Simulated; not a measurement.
**LiNbO₃ with one O vacancy: a line through a two-coordinate scan**

One line of a two-coordinate grid on LiNbO₃ with one O vacancy (19 atoms in the cell, cell charge +2): path of O18 from its site (0) to the vacancy (1), 2.793 Å is varied, at shift of O18 across the path, along a normal = 0.233 Å.

The COD cell was measured well above room temperature, so it is larger than a cold one.

Method: DFT PBEsol, scalar-relativistic, plane waves, PAW.

11 further runs of the same task are left out: 11 set aside as unsound or not needed.

**1. The structure to begin with**

Symmetry: R-3c, No. 167, trigonal system. The conventional cell has a = 5.183 Å, b = 5.183 Å, c = 13.648 Å, α = 90.00°, β = 90.00°, γ = 120.00°. Around Li (site symmetry 32) lie 3 O at 1.97 Å. Around Nb (site symmetry -3) lie 6 O at 1.98 Å. Around O (site symmetry 2) lie 1 Li at 1.97 Å and 2 Nb at 1.98 Å.

As a file:

```xyz
10
Lattice="2.5913 1.4961 4.5492 -2.5913 1.4961 4.5492 0.0000 -2.9922 4.5492" Properties=species:S:1:pos:R:3 pbc="T T T"
Li    0.0000    0.0000    3.4119
Li    0.0000    0.0000   10.2358
Nb    0.0000    0.0000    0.0000
Nb    0.0000    0.0000    6.8238
O    -0.6241   -1.4961    5.6865
O     1.6077    0.2075    5.6865
O    -0.9836    1.2886    5.6865
O     0.6241    1.4961    7.9611
O    -1.6077   -0.2075    7.9611
O     0.9836   -1.2886    7.9611
```

It is the result of an earlier relaxation at this level (volume 10.58 Å³/atom; gap on the mesh: 2.56 eV).

**2. The scan**

Atoms count from 1 in the order of the input.

An atom moved over a plane that holds its own site and a neighbouring vacancy.

The axes are (1) path of O18 from its site (0) to the vacancy (1), 2.793 Å: 9 values from −0.167 to 1.167; (2) shift of O18 across the path, along a normal: 7 values from −0.700 Å.

Nothing else is relaxed (all other atoms held at the sites of the perfect crystal). Points are written as (first, second).

**3. Grid point (0.000, 0.233 Å)**

input.yaml

```yaml
crystal:
  lattice:
    - [5.1825903872, 0.0, 0.0]
    - [0.0, 2.9921699552, -4.5492247954]
    - [0.0, 5.9843399104, 4.5492247953]
  atoms:
    - { symbol: Li, position: [0.0, 0.5, 0.25] }
    - { symbol: Li, position: [0.5, 0.0, 0.75] }
    - { symbol: Li, position: [0.0, 0.5, 0.75] }
    - { symbol: Li, position: [0.5, 0.0, 0.25] }
    - { symbol: Nb, position: [0.0, 0.0, 0.0] }
    - { symbol: Nb, position: [0.5, 0.5, 0.5] }
    - { symbol: Nb, position: [0.0, 0.0, 0.5] }
    - { symbol: Nb, position: [0.5, 0.5, 0.0] }
    - { symbol: O, position: [0.8795714442, 0.0, 0.25] }
    - { symbol: O, position: [0.3795714442, 0.5, 0.75] }
    - { symbol: O, position: [0.8102142779, 0.6897857221, 0.9397857221] }
    - { symbol: O, position: [0.8102142779, 0.3102142779, 0.5602142779] }
    - { symbol: O, position: [0.3102142779, 0.8102142779, 0.0602142779] }
    - { symbol: O, position: [0.1204285558, 0.0, 0.75] }
    - { symbol: O, position: [0.6204285558, 0.5, 0.25] }
    - { symbol: O, position: [0.6897857221, 0.8102142779, 0.5602142779] }
    - { symbol: O, position: [0.1897857221, 0.3102142779, 0.0602142779] }
    - { symbol: O, position: [0.233663595, 0.6993597719, 0.4397857221] }
    - { symbol: O, position: [0.6897857221, 0.1897857221, 0.9397857221] }
total_charge: 2
basis:
  ecutwfc: 420
kpoints:
  mp_grid: { grid: [4, 4, 4] }
hamiltonian:
  xc: pbesol
  pseudopotentials: { kind: paw, paw: { folder: soft_1 } }
scf:
  occupations: { method: gaussian, width: 0.05 }
output:
  forces: true
  stress: true
  eigenvalues: true
  write_density: true
  write_potential: true
  elf: true
  volumetric_format: npy
```

The run is started by

```bash
$ dft run input.yaml --threads 4 --pin off --max-ram 8192MiB --backend cpu --events-out ev --progress --plain --runs-dir out
```

Output, cut to the lines that bear on the results:

```text
Warning: <dir> the record states the generating functional pbe (its physics header spells it `PBE`), which answers neither for hamiltonian.xc's functional nor for the pbesol family's — results may be inconsistent (PPs are generated against a specific XC)
[...]
Warning: RAYON_NUM_THREADS=4 ignored (pool sized by the plan → 4); use --threads N
[...]
Pseudopotentials: kind: paw
Pseudopotential: Li, paw, valence charge 3, recommended cutoff 420 eV (normal), <dir>
Pseudopotential: Nb, paw, valence charge 13, recommended cutoff 420 eV (normal), <dir>
Pseudopotential: O, paw, valence charge 6, recommended cutoff 420 eV (normal), <dir>
Functional definition: PBEsol
[...]
Crystal: 19 atoms, lattice volume = 211.637 Å³
Basis set: ecut = 420 eV, 4163 PW (Γ), exchange–correlation on 72×80×108 points (8 copies of the dense FFT grid, shifted against one another)
Bands: 83, of which v1, the nominal top of the filled ones, is band 64 counted from 1 (63 counted from 0)
Symmetry: 1 space group operations
Space group: P1 (ITA 1), of the structure as read, at distance tolerance 6.0e-5 Å
k-points: 36 of 64 (time reversal used)
[...]
SCF iter   1: F=—  HF=-25003.617211 eV  |F-HF|=—  |Δ(HF+E_count)|=         —  Δρ=1.02e-1  dr2=2.34e1  ethr=3.10e-3  ⟨swp⟩=6.0  Hψ=11116  notcnv=0  defer=31
[...]
SCF iter   9: F=-24998.938137 eV  HF=-24998.938137 eV  |F-HF|=2.40e-9  |Δ(HF+E_count)|=   1.71e-7  Δρ=2.81e-6  dr2=2.39e-8  ethr=7.81e-11  ⟨swp⟩=15.8  Hψ=21278  notcnv=0
[...]
SCF converged after 9 iterations
Free energy (F): -24998.938137 eV
[...]
E sigma→0 (E₀):  -24998.938137 eV
Fermi energy:    7.845014 eV
[...]
--- Forces (eV/Å), atoms counted from 1 ---
  atom   1  Li    -0.17782801    -0.38684407    -0.57730998
  atom   2  Li     0.18861418     0.60674021     0.58720235
  atom   3  Li    -0.09777593     0.51054774     0.30086410
  atom   4  Li     0.43843599    -1.22693454    -0.22000597
  atom   5  Nb    -0.16727662    -0.35731946    -0.10011290
  atom   6  Nb     3.15568941     2.30932513    -1.46416702
  atom   7  Nb    -4.21694721    -0.04582356     2.66005756
  atom   8  Nb     0.29993853    -0.04635504    -0.10388468
[...]
--- Stress (GPa, compression-positive) ---
        5.560730      -0.275035       1.689376
       -0.275037       3.529191      -0.348369
        1.689375      -0.348362       3.387199
  P = ⅓ Tr σ = 4.1590 GPa (41.590 kbar)
--- Band table (eV; the first three rows and the last of 36) ---
[...]
```

Wall time 41 s (4 threads of Arm Neoverse N1, shared host); peak memory 0.9 GiB.

Density in a lattice plane of the grid's cell (edges 5.18 and 7.52 Å, at 0.000 of the third edge), which holds Li and Nb and O.

Ten even steps from ' ' (0.02 e/Å³) to '@' (9.09 e/Å³):
```
++==::                      ::==
::..                          ..
  ....                          
..--++--      ..--..            
..**%%++..    ==@@==            
..--++--      ..--..            
  ....                          
::..                          ..
++==::                      ::==
==++--                      --++
++==::                      ::==
::..                          ..
                            ....
..            ..--..      --++--
..            ==@@==    ..++%%**
..            ..--..      --++--
                            ....
::..                          ..
++==::                      ::==
==++--                      --++
```
Columns run along the first of these edges and rows up along the second, over one cell in 16 and 20 even steps from the bottom left corner. Atoms in the plane (fractional): Li at (0.50, 0.75), Li at (0.50, 0.25), Nb at (0.00, 0.00), Nb at (0.00, 0.50), O at (0.88, 0.25), O at (0.12, 0.75).

ELF in the same plane.

Ten even steps from '0' (0.01) to '9' (0.97):
```
6761010002442167
6421100002443125
3567520000132001
7778840373000014
8637850798000016
7778850473000014
3567640000121001
6421210002442125
6762000003442167
0473000002331275
6772000000110167
5530000000001124
3100000000025765
7520000694058877
8620001897058736
7410110373048877
3101232000025765
6521344200001124
6761244200010167
0572132000231275
```
Columns run along the first of these edges and rows up along the second, over one cell in 16 and 20 even steps from the bottom left corner. Atoms in the plane (fractional): Li at (0.50, 0.75), Li at (0.50, 0.25), Nb at (0.00, 0.00), Nb at (0.00, 0.50), O at (0.88, 0.25), O at (0.12, 0.75).

Both are smooth fields of the valence electrons: close to the nuclei they are not physical.

Outside the cores ELF peaks at 0.86 in the shell around O, 0.6 Å from O; 0.84 on the O–Li line, 0.8 Å from O; 0.83 beside O, off the lines to its neighbours, 0.6 Å from O.

**4. Point (0.167, 0.233 Å)**

Edit input.yaml of step 3 so:

```diff
@@ -23,3 +23,3 @@
     - { symbol: O, position: [0.1897857221, 0.3102142779, 0.0602142779] }
-    - { symbol: O, position: [0.233663595, 0.6993597719, 0.4397857221] }
+    - { symbol: O, position: [0.2537390352, 0.6160097719, 0.4397857221] }
     - { symbol: O, position: [0.6897857221, 0.1897857221, 0.9397857221] }
```

The run is started by

```bash
$ dft run input.yaml --threads 4 --pin off --max-ram 8192MiB --backend cpu --events-out ev --progress --plain --runs-dir out
```

Output:

```text
Warning: <dir> the record states the generating functional pbe (its physics header spells it `PBE`), which answers neither for hamiltonian.xc's functional nor for the pbesol family's — results may be inconsistent (PPs are generated against a specific XC)
Warning: <dir> the record states the generating functional pbe (its physics header spells it `PBE`), which answers neither for hamiltonian.xc's functional nor for the pbesol family's — results may be inconsistent (PPs are generated against a specific XC)
Warning: <dir> the record states the generating functional pbe (its physics header spells it `PBE`), which answers neither for hamiltonian.xc's functional nor for the pbesol family's — results may be inconsistent (PPs are generated against a specific XC)
Warning: RAYON_NUM_THREADS=4 ignored (pool sized by the plan → 4); use --threads N
Engine: dft, aarch64-unknown-linux-gnu
Pseudopotentials: kind: paw
Pseudopotential: Li, paw, valence charge 3, recommended cutoff 420 eV (normal), <dir>
Pseudopotential: Nb, paw, valence charge 13, recommended cutoff 420 eV (normal), <dir>
Pseudopotential: O, paw, valence charge 6, recommended cutoff 420 eV (normal), <dir>
Functional definition: PBEsol
  exchange = pbesol_x
  correlation = pbesol_c
Crystal: 19 atoms, lattice volume = 211.637 Å³
Basis set: ecut = 420 eV, 4163 PW (Γ), exchange–correlation on 72×80×108 points (8 copies of the dense FFT grid, shifted against one another)
Bands: 83, of which v1, the nominal top of the filled ones, is band 64 counted from 1 (63 counted from 0)
Symmetry: 1 space group operations
Space group: P1 (ITA 1), of the structure as read, at distance tolerance 6.0e-5 Å
k-points: 36 of 64 (time reversal used)
Non-local potential: Li, projectors of the file, l = 0: 3, l = 1: 2, l = 2: 1
Non-local potential: Nb, projectors of the file, l = 0: 3, l = 1: 2, l = 2: 2, l = 3: 1
Non-local potential: O, projectors of the file, l = 0: 2, l = 1: 2, l = 2: 1
PAW form: soft (Blöchl's): semilocal exchange-correlation on the pseudo side does not see the compensation charge
PAW frozen core: Nb, regenerated for the run's functional, and the local potential with it (the file was generated under x = pbe(κ = 0.804, μ = 0.2195149727645171), c = pbe(β = 0.06672455060314922))
PAW frozen core: O, regenerated for the run's functional, and the local potential with it (the file was generated under x = pbe(κ = 0.804, μ = 0.2195149727645171), c = pbe(β = 0.06672455060314922))
PAW one-centre angular grid: Li, 110 points (default); XC on 64 Gauss nodes
PAW one-centre angular grid: Nb, 590 points (default); XC on 64 Gauss nodes
PAW one-centre angular grid: O, 110 points (default); XC on 64 Gauss nodes
Initial density: superposition of atomic densities (chi_scale 0.1, normalization cell, long waves kept (reshape's long-wave potential 0.23 eV rms))
Initial wavefunctions: pseudopotential atomic-orbital guess
Functional: x = pbesol(κ = 0.804, μ = 0.12345679012345678), c = pbesol(β = 0.046)
SCF iter   1: F=—  HF=-25000.964108 eV  |F-HF|=—  |Δ(HF+E_count)|=         —  Δρ=1.07e-1  dr2=2.52e1  ethr=3.10e-3  ⟨swp⟩=6.0  Hψ=10928  notcnv=0  defer=69
preconditioner: auto → Resta (q_TF=auto, 2.509 Å⁻¹)  ε∞=5.1  [insulator: Δε(μ)=3.184 eV  Ē_g=11.848 eV  σ=0.050 eV  W_gap=1.00  n_scr=50 (ndim 8)  ℏωp=23.9 eV  f_vac=0.000  D(μ)=0.00/eV (n_scr^D=0)  ε∞_Penn≈5.1]
SCF iter   2: F=—  HF=-24996.587539 eV  |F-HF|=—  |Δ(HF+E_count)|=    4.38e0  Δρ=4.64e-2  dr2=5.35e0  ethr=3.10e-3  ⟨swp⟩=2.0  Hψ=5235  notcnv=0  defer=490
SCF iter   3: F=—  HF=-24995.569858 eV  |F-HF|=—  |Δ(HF+E_count)|=    1.02e0  Δρ=1.03e-2  dr2=2.76e-1  ethr=3.10e-3  ⟨swp⟩=2.5  Hψ=3909  notcnv=0  defer=490
SCF iter   4: F=—  HF=-24995.538405 eV  |F-HF|=—  |Δ(HF+E_count)|=   3.15e-2  Δρ=2.10e-3  dr2=1.63e-2  ethr=2.15e-4  ⟨swp⟩=3.0  Hψ=5586  notcnv=0  defer=524
SCF iter   5: F=—  HF=-24995.540564 eV  |F-HF|=—  |Δ(HF+E_count)|=   2.16e-3  Δρ=5.94e-4  dr2=1.26e-3  ethr=1.28e-5  ⟨swp⟩=2.0  Hψ=3740  notcnv=0  defer=524
SCF iter   6: F=—  HF=-24995.540901 eV  |F-HF|=—  |Δ(HF+E_count)|=   3.37e-4  Δρ=1.76e-4  dr2=8.77e-5  ethr=9.82e-7  ⟨swp⟩=2.0  Hψ=4389  notcnv=0  defer=524
SCF iter   7: F=—  HF=-24995.541178 eV  |F-HF|=—  |Δ(HF+E_count)|=   2.77e-4  Δρ=5.68e-5  dr2=7.59e-6  ethr=6.85e-8  ⟨swp⟩=2.0  Hψ=4624  notcnv=0  defer=524
SCF iter   8: F=—  HF=-24995.541182 eV  |F-HF|=—  |Δ(HF+E_count)|=   3.11e-6  Δρ=1.66e-5  dr2=7.11e-7  ethr=5.93e-9  ⟨swp⟩=2.0  Hψ=4624  notcnv=0  defer=524
SCF iter   9: F=-24995.541182 eV  HF=-24995.541182 eV  |F-HF|=4.33e-9  |Δ(HF+E_count)|=   1.91e-7  Δρ=4.17e-6  dr2=4.75e-8  ethr=7.81e-11  ⟨swp⟩=16.4  Hψ=22627  notcnv=0
SCF 1 converged in 9 iterations: F = -24995.541182 eV  dr2 = 4.75e-8
SCF converged after 9 iterations
Free energy (F): -24995.541182 eV
Harris-Foulkes:  -24995.541182 eV  (|F-HF|=4.33e-9)
Internal energy: -24995.541182 eV  (E = F + TS)
E sigma→0 (E₀):  -24995.541182 eV
Fermi energy:    7.938220 eV
--- Per-component energies (eV) ---
  E_band       = -1094.781895
  E_kinetic    = 3383.644868
  E_local      = -8545.474669  (includes V_loc(G=0)·N_el)
  E_nonlocal   = 863.073800
  E_hartree    = 3015.587242
  E_xc         = -1455.389449
  E_vxc        = -1822.443160  (∫ρ·V_xc dr)
  E_paw        = -13912.304515  (= ΣΔE_a)
  E_vpaw       = -1004.766264  (= ΣTr[D̂ρ^β])
  E_aug_tail   = 0.009311  (compensation charges beyond the density's cutoff)
  E_ewald      = -8345.830775
  E_core_change = 1.143005  (= ΣΔE_core)
  E_smearing   = -0.000000  (= −TS)
  E_closure    = -0.000000  (closes the sum)
  E_deformation_potential = 34.210346  (in the stress; not in F)
  Σ components = -24995.541182   (vs F -24995.541182, Δ=0.00e0)
--- Forces (eV/Å), atoms counted from 1 ---
  atom   1  Li    -0.36891950    -0.67502884    -0.46708157
  atom   2  Li     0.30150098     0.70664047     0.57911552
  atom   3  Li    -0.02951375     0.49539731     0.38234920
  atom   4  Li     0.65574526    -1.28988675    -0.50282432
  atom   5  Nb    -0.31674039    -0.30297617    -0.19486103
  atom   6  Nb    16.32382400     2.48338371     7.31590210
  atom   7  Nb    -6.04726037     1.92494009     1.15254551
  atom   8  Nb     0.38323323    -0.18992139    -0.03132714
  atom   9  O      1.19763410     2.02619816     1.70228433
  atom  10  O     -0.10602661    -1.03371804     0.01492627
  atom  11  O      0.08653173     0.23226944    -0.30043668
  atom  12  O      3.92314602    -2.75655393     3.15885668
  atom  13  O     -0.15494363     0.46518719     0.02051477
  atom  14  O      0.41778438    -2.69505382    -1.86230924
  atom  15  O      0.42905637     0.03779870     1.05806004
  atom  16  O      1.97683368     0.35637173    -1.43957550
  atom  17  O     -0.10005583     0.08926734     0.45301166
  atom  18  O    -18.90217436     0.17223242   -11.28657487
  atom  19  O      0.33034182    -0.04658107     0.24736783
  max |Σ_I F_I| component: 5.64e-5 eV/Å
--- Stress (GPa, compression-positive) ---
       23.078554      -0.679885      10.490343
       -0.679891       4.319420       0.322339
       10.490344       0.322347      11.377700
  P = ⅓ Tr σ = 12.9252 GPa (129.252 kbar)
--- Band table (eV; the first three rows and the last of 36) ---
  k-point 0: bands = ["-48.4113", "-47.0682", "-46.6515", "-46.4520", "-35.8070", "-34.7605", "-34.6203", "-34.3368", "-25.2254", "-24.6815", "-24.4718", "-24.3986", "-23.1874", "-23.0026", "-22.9913", "-22.8603", "-22.8448", "-22.6724", "-22.6095", "-22.5963", "-10.3744", "-9.8473", "-9.7079", "-9.1007", "-8.8774", "-8.6290", "-8.5558", "-8.4128", "-7.7783", "-7.4526", "-7.4189", "1.2384", "1.3821", "1.7265", "2.0421", "2.6552", "2.7665", "2.8678", "3.0538", "3.2857", "3.4394", "3.9058", "4.0850", "4.5280", "4.8209", "4.9549", "5.1461", "5.2371", "5.3211", "5.4097", "5.6279", "5.7539", "5.7833", "6.1360", "6.1994", "6.4318", "6.6068", "6.8216", "6.8948", "6.9037", "6.9658", "7.4413", "7.4556", "7.5841", "8.2527", "8.9647", "9.4404", "9.6538", "10.3506", "10.5037", "10.9742", "11.5399", "11.9606", "12.3284", "12.4293", "12.8303", "13.1974", "13.3109", "13.7843", "14.4429", "15.3389", "15.3524", "15.7813"]
  k-point 1: bands = ["-48.4113", "-47.0682", "-46.6515", "-46.4521", "-35.8070", "-34.7605", "-34.6203", "-34.3368", "-25.2253", "-24.6814", "-24.4718", "-24.3957", "-23.1873", "-22.9978", "-22.9847", "-22.8603", "-22.8448", "-22.6898", "-22.6098", "-22.5964", "-10.3689", "-9.7798", "-9.6200", "-9.0185", "-8.8208", "-8.7335", "-8.6309", "-8.4075", "-7.9827", "-7.4528", "-7.4203", "1.2596", "1.4025", "1.7885", "2.4110", "2.8149", "2.8513", "2.9638", "3.1967", "3.2964", "3.4552", "3.8489", "4.0740", "4.1420", "4.4517", "4.6810", "4.9928", "5.1796", "5.4268", "5.5628", "5.7119", "5.7450", "5.8599", "5.9103", "6.1757", "6.4345", "6.5725", "6.7081", "6.7710", "6.8435", "6.9743", "7.4651", "7.5025", "7.5960", "8.2381", "8.9501", "9.6734", "9.9275", "10.4293", "10.6216", "11.0890", "11.4984", "11.7928", "12.1897", "12.5636", "12.8624", "13.2261", "13.2831", "13.7957", "14.5526", "15.1104", "15.3393", "15.9395"]
  k-point 2: bands = ["-48.4113", "-47.0682", "-46.6515", "-46.4521", "-35.8070", "-34.7605", "-34.6203", "-34.3368", "-25.2253", "-24.6814", "-24.4717", "-24.3928", "-23.1872", "-23.0017", "-22.9673", "-22.8603", "-22.8449", "-22.7095", "-22.6100", "-22.5964", "-10.3644", "-9.7593", "-9.2928", "-9.1941", "-8.9193", "-8.6329", "-8.4750", "-8.4087", "-8.3932", "-7.4531", "-7.4217", "1.2735", "1.4217", "1.8531", "2.8381", "2.8631", "3.2031", "3.2734", "3.3148", "3.4781", "3.4831", "3.6035", "3.6621", "4.0349", "4.1583", "4.4731", "4.5572", "5.1940", "5.3045", "5.5011", "5.6834", "5.7960", "5.8878", "5.9921", "6.1548", "6.2332", "6.5409", "6.6900", "6.7707", "6.8631", "7.0043", "7.4749", "7.5203", "7.6263", "8.2189", "8.9373", "9.9547", "10.2047", "10.4326", "10.9770", "11.1633", "11.3430", "11.5239", "11.9835", "12.6941", "12.8961", "13.1815", "13.2716", "13.8275", "14.7209", "15.2505", "15.3440", "15.5823"]
  k-point 35: bands = ["-48.4112", "-47.0681", "-46.6514", "-46.4522", "-35.8070", "-34.7606", "-34.6203", "-34.3369", "-25.2281", "-24.6863", "-24.4675", "-24.3929", "-23.1875", "-23.0018", "-22.9675", "-22.8702", "-22.8510", "-22.7095", "-22.6032", "-22.5922", "-10.2326", "-9.7577", "-9.2519", "-9.1667", "-8.7429", "-8.6672", "-8.5339", "-8.4888", "-8.4011", "-7.5724", "-7.5459", "1.2179", "1.7693", "2.0608", "2.7224", "2.9528", "2.9933", "3.2111", "3.4294", "3.5239", "3.6159", "3.7523", "4.0994", "4.2045", "4.2772", "4.3576", "4.8672", "5.1111", "5.2946", "5.3266", "5.4099", "5.7715", "5.8809", "5.9449", "6.1037", "6.1747", "6.2612", "6.4035", "6.5507", "6.7090", "6.9375", "7.0032", "7.0196", "7.0970", "8.3186", "9.2535", "9.9670", "10.1789", "11.0091", "11.0929", "11.1434", "11.3151", "11.9079", "12.0478", "12.8308", "12.8763", "13.0173", "13.5087", "13.6345", "14.4911", "15.1744", "15.5703", "15.6974"]
```

Run time: 42 s. Hardware: 4 threads of Arm Neoverse N1, shared host; peak memory 0.9 GiB.

Density in a lattice plane of the grid's cell (edges 5.18 and 7.52 Å, at 0.000 of the third edge), which holds Li and Nb and O.

Ten even steps from '0' (0.02 e/Å³) to '9' (9.09 e/Å³):
```
5420000000000024
2100000000000001
0110000000000000
1353000131000000
1685100494000000
1353000131000000
0110000000000000
2100000000000001
5420000000000024
4530000000000035
5420000000000024
2100000000000001
0000000000000011
1000000131000353
1000000494001586
1000000131000353
0000000000000011
2100000000000001
5420000000000024
4530000000000035
```
Columns run along the first of these edges and rows up along the second, over one cell in 16 and 20 even steps from the bottom left corner. Atoms in the plane (fractional): Li at (0.50, 0.75), Li at (0.50, 0.25), Nb at (0.00, 0.00), Nb at (0.00, 0.50), O at (0.88, 0.25), O at (0.12, 0.75).

ELF in the same plane.

Ten even steps from ' ' (0.01) to '@' (0.97):
```
**##**..  ..      ::====::..**##
**==::....        ::====--..::++
::++**##++::        ..--::    ..
######%%%%==  --##--        ..==
%%**--##%%++  ##@@%%        ..**
######%%%%++  --##--        ..==
--++**##**==        ..::::    ..
**==::::::::      ::====--..::++
**##**::        ..--====::..**##
  ==##==          ::----..::##++
**####--          ......  ..**##
++++--                  ....::==
--::..                ::++##**++
##++::..      ##@@==  ==%%%%####
%%**::      ..%%@@##  ++%%##--++
##==..  ....  --##--  ==%%%%####
--..  ..::--::        ::++##**++
**++::..--====::          ..::==
**##**..::====::      ..  ..**##
  ++##::..--::      ::--..::##++
```
Columns run along the first of these edges and rows up along the second, over one cell in 16 and 20 even steps from the bottom left corner. Atoms in the plane (fractional): Li at (0.50, 0.75), Li at (0.50, 0.25), Nb at (0.00, 0.00), Nb at (0.00, 0.50), O at (0.88, 0.25), O at (0.12, 0.75).

Both are smooth fields of the valence electrons: close to the nuclei they are not physical.

Outside the cores ELF peaks at 0.87 beside O, off the lines to its neighbours, 0.6 Å from O; 0.86 in the shell around O, 0.6 Å from O; 0.85 on the O–Li line, 0.8 Å from O.

(Part 1 of 2 ends here.)
